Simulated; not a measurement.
# LiGa: response to strain

Aim: deform LiGa (zz strain of +1 %) and compute stress, forces and field gradients with LAPW, PAW and all-electron datasets made for the crystal.

Program: an electronic-structure code. Level of theory: DFT PBEsol, scalar-relativistic. These are calculated values, not measurements.

## 1. The starting structure

Symmetry: Fd-3m, No. 227, cubic system. The conventional cell has a = 6.169 Å, b = 6.169 Å, c = 6.169 Å, α = 90.00°, β = 90.00°, γ = 90.00°. Li (site symmetry -43m) is surrounded by 4 Ga at 2.67 Å and 4 Li at 2.67 Å. Around Ga (site symmetry -43m) lie 4 Li at 2.67 Å and 4 Ga at 2.67 Å.

Coordinates:

```
CELL_PARAMETERS angstrom
0.00000 3.08450 3.08450
3.08450 0.00000 3.08450
3.08450 3.08450 0.00000
ATOMIC_POSITIONS crystal
Li 0.00000 0.00000 0.00000
Li 0.25000 0.25000 0.25000
Ga 0.50000 0.50000 0.50000
Ga 0.75000 0.75000 0.75000
```

Atoms are numbered in the order of the input: Li1, Li2, Ga3, Ga4.

## 2. The deformed structure

Space group Fd-3m before, I4_1/amd after.

## 3. LAPW, all electrons

Input file input.yaml:

```yaml
crystal:
  lattice:
    - [0.0, 3.0845, 3.115345]
    - [3.0845, 0.0, 3.115345]
    - [3.0845, 3.0845, 0.0]
  atoms:
    - { symbol: Li, position: [0.0, 0.0, 0.0] }
    - { symbol: Li, position: [0.25, 0.25, 0.25] }
    - { symbol: Ga, position: [0.5, 0.5, 0.5] }
    - { symbol: Ga, position: [0.75, 0.75, 0.75] }
kpoints:
  mp_grid: { grid: [12, 12, 12] }
  band_path:
    path:
      - [0.0, 0.0, 0.0]
      - [0.0, 0.5, 0.5]
      - [0.25, 0.75, 0.5]
      - [0.0, 0.5, 0.0]
      - [0.0, 0.0, 0.0]
      - [0.5, 0.5, 0.0]
      - [0.3725370062, 0.6274629938, 0.0]
      - [-0.3725370062, 0.3725370062, 0.0]
      - [0.0, 0.0, 0.0]
    npoints: 5
scf:
  occupations: { method: fermi_dirac, width: 0.05 }
hamiltonian:
  xc: pbesol
  pseudopotentials: { kind: all_electron, lapw: { basis_error: 0.0005 } }
output:
  forces: true
  stress: true
  eigenvalues: true
```

Launch:

```bash
$ dft run input.yaml --threads 1 --pin off --max-ram 4096MiB --backend cpu --events-out ev --progress --plain --runs-dir out
```

Output, cut to the lines that bear on the results:

```text
LAPW: plane waves up to 8.554 Å⁻¹, error target 5.0e-4 eV per atom; small_component_spin mean_spin; Li in spheres of 1.340 Å, 3 of its electrons in bands, Dirac shells []; Ga in spheres of 1.340 Å, 21 of its electrons in bands, Dirac shells []
[...]
Pseudopotentials: kind: all_electron
Pseudopotential: Li, LAPW, valence charge 3, Koelling and Harmon's equation, gaussian nucleus
Pseudopotential: Ga, LAPW, valence charge 21, Koelling and Harmon's equation, gaussian nucleus
Functional definition: PBEsol
[...]
Crystal: 4 atoms, lattice volume = 59.280 Å³
Basis set: ecut = 278.7675439142141 eV, 609 PW (Γ), exchange–correlation at level 2
Bands: 29, of which v1, the nominal top of the filled ones, is band 24 counted from 1 (23 counted from 0)
Symmetry: 16 space group operations
Space group: I41/amd (ITA 141), of the structure as read, at distance tolerance 3.9e-5 Å
k-points: 163 of 1728
[...]
SCF iter   1: F=—  HF=-106127.667172 eV  |F-HF|=—  |Δ(HF+E_count)|=         —  Δρ=1.26e-2  dr2=5.36e-2  ethr=1.11e-4  ⟨swp⟩=3.0  Hψ=32388  notcnv=0
[...]
the basis was enlarged: its passes take 151.1 KiB over the memory plan, 1 of 1 planned eigensolver slots
[...]
SCF iter   8: F=-106127.461085 eV  HF=-106127.461085 eV  |F-HF|=1.65e-8  |Δ(HF+E_count)|=   6.23e-7  Δρ=7.81e-6  dr2=4.79e-8  ethr=2.67e-9  ⟨swp⟩=2.1  Hψ=13287  notcnv=0
[...]
NSCF: frozen V_eff on 41 k-points
SCF converged after 8 iterations
Free energy (F): -106127.461085 eV
[...]
E sigma→0 (E₀):  -106127.458288 eV
Entropy (-TS):   -0.005594 eV (-1.398 meV/atom)
Fermi energy:    9.519273 eV
[...]
--- Forces (eV/Å), atoms counted from 1 ---
  atom   1  Li    -0.00000000    -0.00000000     0.00000000
  atom   2  Li    -0.00000000    -0.00000000     0.00000000
  atom   3  Ga    -0.00000000    -0.00000000     0.00000000
  atom   4  Ga    -0.00000000    -0.00000000     0.00000000
[...]
--- Stress (GPa, compression-positive) ---
       -0.652291       0.000000       0.000000
        0.000000      -0.652291       0.000000
        0.000000       0.000000      -0.897543
  P = ⅓ Tr σ = -0.7340 GPa (-7.340 kbar)
--- Band table (eV; the first three rows and the last of 163) ---
[...]
```

Run time: 87 s. Hardware: 1 thread of Intel Xeon Platinum 8259CL at 2.50GHz (Skylake/Cascade Lake), shared host; peak memory 1 GiB.

Read from it: pressure -0.73 GPa; no gap.

## 4. PAW on the default files

Input file input.yaml:

```yaml
crystal:
  lattice:
    - [0.0, 3.0845, 3.115345]
    - [3.0845, 0.0, 3.115345]
    - [3.0845, 3.0845, 0.0]
  atoms:
    - { symbol: Li, position: [0.0, 0.0, 0.0] }
    - { symbol: Li, position: [0.25, 0.25, 0.25] }
    - { symbol: Ga, position: [0.5, 0.5, 0.5] }
    - { symbol: Ga, position: [0.75, 0.75, 0.75] }
kpoints:
  mp_grid: { grid: [12, 12, 12] }
scf:
  occupations: { method: fermi_dirac, width: 0.05 }
hamiltonian:
  xc: pbesol
  pseudopotentials: { kind: paw }
output:
  forces: true
  stress: true
  eigenvalues: true
  efg: { contact_densities: true }
```

Launch:

```bash
$ dft run input.yaml --threads 1 --pin off --max-ram 4096MiB --backend cpu --events-out ev --progress --plain --runs-dir out
```

Output, cut to the lines that bear on the results:

```text
[...]
Pseudopotentials: kind: paw
Pseudopotential: Li, paw, valence charge 3, recommended cutoff 420 eV (normal)
Pseudopotential: Ga, paw, valence charge 13, recommended cutoff 420 eV (normal)
[... 1 set-up line as earlier in the session ...]
[...]
Crystal: 4 atoms, lattice volume = 59.280 Å³
Basis set: ecut = 420 eV, 1179 PW (Γ), exchange–correlation on 60×60×60 points (8 copies of the dense FFT grid, shifted against one another)
Bands: 20, of which v1, the nominal top of the filled ones, is band 16 counted from 1 (15 counted from 0)
[... 2 set-up lines as earlier in the session ...]
k-points: 163 of 1728
[...]
SCF iter   1: F=—  HF=-7893.770068 eV  |F-HF|=—  |Δ(HF+E_count)|=         —  Δρ=3.24e-3  dr2=2.34e-3  ethr=1.77e-3  ⟨swp⟩=5.5  Hψ=14138  notcnv=0
[...]
  P = ⅓ Tr σ = -0.7396 GPa (-7.396 kbar)
--- PAW observables at the nuclei: V_zz in 10²¹ V/m², potentials from the cell's mean, atoms counted from 1 ---
  atom   1  Li V_zz =    +0.007479   η = 0.0000   by run symmetry: allowed
            electrostatic potential = -168.662733 V   contact ρ = 93.021757 e/Å³
  atom   2  Li V_zz =    +0.007479   η = 0.0000   by run symmetry: allowed
            electrostatic potential = -168.662733 V   contact ρ = 93.021757 e/Å³
  atom   3  Ga V_zz =    +0.189052   η = 0.0000   by run symmetry: allowed
            electrostatic potential = -4130.176410 V   contact ρ = 187054.895503 e/Å³
  atom   4  Ga V_zz =    +0.189052   η = 0.0000   by run symmetry: allowed
            electrostatic potential = -4130.176410 V   contact ρ = 187054.895503 e/Å³
--- Band table (eV; the first three rows and the last of 163) ---
  k-point 0: bands = ["-38.4125", "-38.3585", "-7.2652", "-7.2652", "-7.2611", "-7.2423", "-7.2389", "-7.0258", "-7.0231", "-7.0231", "-6.9763", "-6.9755", "-2.2036", "8.7480", "8.7581", "8.7581", "8.8242", "9.2696", "9.2696", "9.3204"]
[...]
```

It took 12 s on 1 thread of Intel Xeon Platinum 8259CL at 2.50GHz (Skylake/Cascade Lake), shared host; peak memory 0.53 GiB.

Result: pressure -0.74 GPa; no gap; Vzz Li1 0.01 (η = 0.00), Ga3 0.19 (η = 0.00) (10²¹ V/m²).

## 5. All-electron PAW on datasets made for the crystal

input.yaml, as its differences from that of step 4:

```diff
@@ -16,3 +16,3 @@
   xc: pbesol
-  pseudopotentials: { kind: paw }
+  pseudopotentials: { kind: all_electron, datasets: crystal }
 output:
```

Launch:

```bash
$ dft run input.yaml --threads 1 --pin off --max-ram 4096MiB --backend cpu --events-out ev --progress --plain --runs-dir out
```

Output, cut to the lines that bear on the results:

```text
[...]
band count auto-derived: 19 (N_el = 28.0; filled up to band 14; 18 by the electrons, moments and atoms)
[...]
[... 1 set-up line as earlier in the session ...]
Pseudopotential: Li, paw, valence charge 3, recommended cutoff 240 eV (normal), Koelling and Harmon's equation, gaussian nucleus
Pseudopotential: Ga, paw, valence charge 13, recommended cutoff 240 eV (normal), Koelling and Harmon's equation, gaussian nucleus
[... 1 set-up line as earlier in the session ...]
[...]
Crystal: 4 atoms, lattice volume = 59.280 Å³
Basis set: ecut = 240 eV, 531 PW (Γ), exchange–correlation on 48×48×48 points (8 copies of the dense FFT grid, shifted against one another)
Bands: 19, of which v1, the nominal top of the filled ones, is band 14 counted from 1 (13 counted from 0)
[... 2 set-up lines as earlier in the session ...]
k-points: 163 of 1728
[...]
  It holds what live shells' own plane waves past their cutoff add
--- PAW observables at the nuclei: V_zz in 10²¹ V/m², potentials from the cell's mean, atoms counted from 1 ---
  atom   1  Li V_zz =    +0.004631   η = 0.0000   by run symmetry: allowed
            electrostatic potential = -168.444973 V   contact ρ = 93.027675 e/Å³
  atom   2  Li V_zz =    +0.004631   η = 0.0000   by run symmetry: allowed
            electrostatic potential = -168.444973 V   contact ρ = 93.027675 e/Å³
  atom   3  Ga V_zz =    +0.193381   η = 0.0000   by run symmetry: allowed
            electrostatic potential = -4128.576724 V   contact ρ = 187122.904486 e/Å³
  atom   4  Ga V_zz =    +0.193381   η = 0.0000   by run symmetry: allowed
            electrostatic potential = -4128.576724 V   contact ρ = 187122.904486 e/Å³
--- Band table (eV; the first three rows and the last of 163) ---
  k-point 0: bands = ["-6.0185", "-6.0185", "-6.0146", "-5.9958", "-5.9926", "-5.7790", "-5.7762", "-5.7762", "-5.7295", "-5.7286", "-0.9693", "9.9817", "9.9917", "9.9917", "10.0606", "10.5038", "10.5038"]
[...]
```

It took 33 s on 1 thread of Intel Xeon Platinum 8259CL at 2.50GHz (Skylake/Cascade Lake), shared host; peak memory 0.78 GiB.

In short: pressure -0.73 GPa; no gap; Vzz Li1 0.00 (η = 0.00), Ga3 0.19 (η = 0.00) (10²¹ V/m²).

## 6. Side by side

Stress (GPa, compression positive):

```
          method     xx     yy     zz    yz    xz    xy
            LAPW  -0.65  -0.65  -0.90  0.00  0.00  0.00
             PAW  -0.66  -0.66  -0.90  0.00  0.00  0.00
crystal datasets  -0.65  -0.65  -0.90  0.00  0.00  0.00
```

| method | pressure (GPa) | Vzz Li1 (10²¹ V/m²) | Vzz Ga3 (10²¹ V/m²) | SCF cycles, by the record's count |
| --- | --- | --- | --- | --- |
| LAPW | -0.73 | – | – | 8 |
| PAW | -0.74 | 0.01 | 0.19 | 7 |
| crystal datasets | -0.73 | 0.00 | 0.19 | 8 |

## 7. Outcome

```
                                 quantity                                              value
                                 pressure  LAPW -0.73, PAW -0.74, crystal datasets -0.73 GPa
largest shear or deviatoric stress (LAPW)                                           0.16 GPa
```

The largest part of the stress beyond the pressure is 0.16 GPa in size, in the zz component; the atoms are carried along and not relaxed. No run of the undeformed cell stands beside it, so pressure and stress hold what the given cell had before the change, as far as its symmetry allows. PAW: stress within 0.01 GPa of LAPW. Crystal datasets: stress within 0.01 GPa of LAPW.
